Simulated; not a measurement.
# NiP3: one candidate structure, part 3 of 3

Where does NiP3 go from the start given, structure listed in a database for this formula (Im-3, No. 204)?

DFT r2SCAN, scalar-relativistic, plane waves, PAW.

### 4 Changed: xc lda

input.yaml

```yaml
crystal:
  lattice:
    - [-3.8979579804, 3.8979579804, 3.8979579804]
    - [3.8979579804, -3.8979579804, 3.8979579804]
    - [3.8979579804, 3.8979579804, -3.8979579804]
  atoms:
    - { symbol: Ni, position: [0.5, 0.0, 0.0] }
    - { symbol: Ni, position: [0.5, 0.5, 0.5] }
    - { symbol: Ni, position: [0.0, 0.5, 0.0] }
    - { symbol: Ni, position: [0.0, 0.0, 0.5] }
    - { symbol: P, position: [0.1425531973, 0.7867281977, 0.6441750004] }
    - { symbol: P, position: [0.1425531973, 0.4983781969, 0.3558249996] }
    - { symbol: P, position: [0.8574468027, 0.5016218031, 0.6441750004] }
    - { symbol: P, position: [0.3558249996, 0.1425531973, 0.4983781969] }
    - { symbol: P, position: [0.8574468027, 0.2132718023, 0.3558249996] }
    - { symbol: P, position: [0.6441750004, 0.1425531973, 0.7867281977] }
    - { symbol: P, position: [0.5016218031, 0.6441750004, 0.8574468027] }
    - { symbol: P, position: [0.6441750004, 0.8574468027, 0.5016218031] }
    - { symbol: P, position: [0.4983781969, 0.3558249996, 0.1425531973] }
    - { symbol: P, position: [0.3558249996, 0.8574468027, 0.2132718023] }
    - { symbol: P, position: [0.2132718023, 0.3558249996, 0.8574468027] }
    - { symbol: P, position: [0.7867281977, 0.6441750004, 0.1425531973] }
basis:
  ecutwfc: 500
kpoints:
  mp_grid: { grid: [8, 8, 8] }
hamiltonian:
  xc: lda
scf:
  occupations: { method: gaussian, width: 0.1 }
output:
  forces: true
  eigenvalues: true
  stress: true
```

Run with:

```console
dft run input.yaml --threads 4 --pin off --max-ram 8192MiB --backend cpu --events-out ev --progress --plain --runs-dir out
```

What it wrote (excerpt; [...] marks lines left out):

```text
Warning: RAYON_NUM_THREADS=4 ignored (pool sized by the plan → 4); use --threads N
[...]
Pseudopotentials: kind: paw
Pseudopotential: Ni, paw, valence charge 18, recommended cutoff 420 eV (normal), Ni.paw
Pseudopotential: P, paw, valence charge 5, recommended cutoff 420 eV (normal), P.paw
Functional definition: SPW92
[...]
Crystal: 16 atoms, lattice volume = 236.903 Å³
Basis set: ecut = 500 eV, 6051 PW (Γ)
[...]
  atom   5  P      0.10089720    -0.00000000     0.24720672
  atom   6  P     -0.10089720     0.00000000     0.24720672
  atom   7  P      0.10089720    -0.00000000    -0.24720672
  atom   8  P      0.24720672    -0.10089720     0.00000000
[...]
--- Stress (GPa, compression-positive) ---
       -5.348743      -0.000000       0.000000
       -0.000000      -5.348743       0.000000
       -0.000000       0.000000      -5.348743
  P = ⅓ Tr σ = -5.3487 GPa (-53.487 kbar)
--- Band table (eV; the first three rows and the last of 35) ---
[...]
```

It took 19 s on 4 threads of Arm Neoverse V1, shared host; peak memory 1.2 GiB.

```csv
run,ending,energy change,pressure (GPa),gap (eV),force (eV/Å),cycles,time
step 3,converged,-,0.0,0.00,0.00,-,2.2 min
variant,converged,not comparable,-5.3,0.00,0.27,8,19 s
```

After a change of functional the difference of the totals has no physical meaning; the pressure goes from 0.0 to -5.3 GPa and the largest force goes from 0.00 to 0.27 eV/Å. At this fixed cell a lower pressure means that this functional prefers a smaller volume than the reference.

### 5 Results

What follows sums up all 3 parts. Changes of volume or cell count from the first structure of part 1.

Formation energies count from the elements, computed with the same settings in runs not shown here.

```
                          quantity                                                                      value
               cell (conventional)  a = 7.796 Å, b = 7.796 Å, c = 7.796 Å, α = 90.00°, β = 90.00°, γ = 90.00°
                       space group                                                             Im-3 (No. 204)
                            volume                                                              14.81 Å³/atom
                   gap on the mesh                                                               none (metal)
formation energy from the elements                                                             -0.334 eV/atom
```

In words: The space group stayed Im-3, and from the first guess the volume went from 14.76 to 14.81 Å³/atom. With -0.33 eV/atom it lies under the elements, which doesn't yet make it stable against other compounds of them. A spin-polarised run here lost its starting moments, which speaks against magnetism, though one start doesn't rule it out.
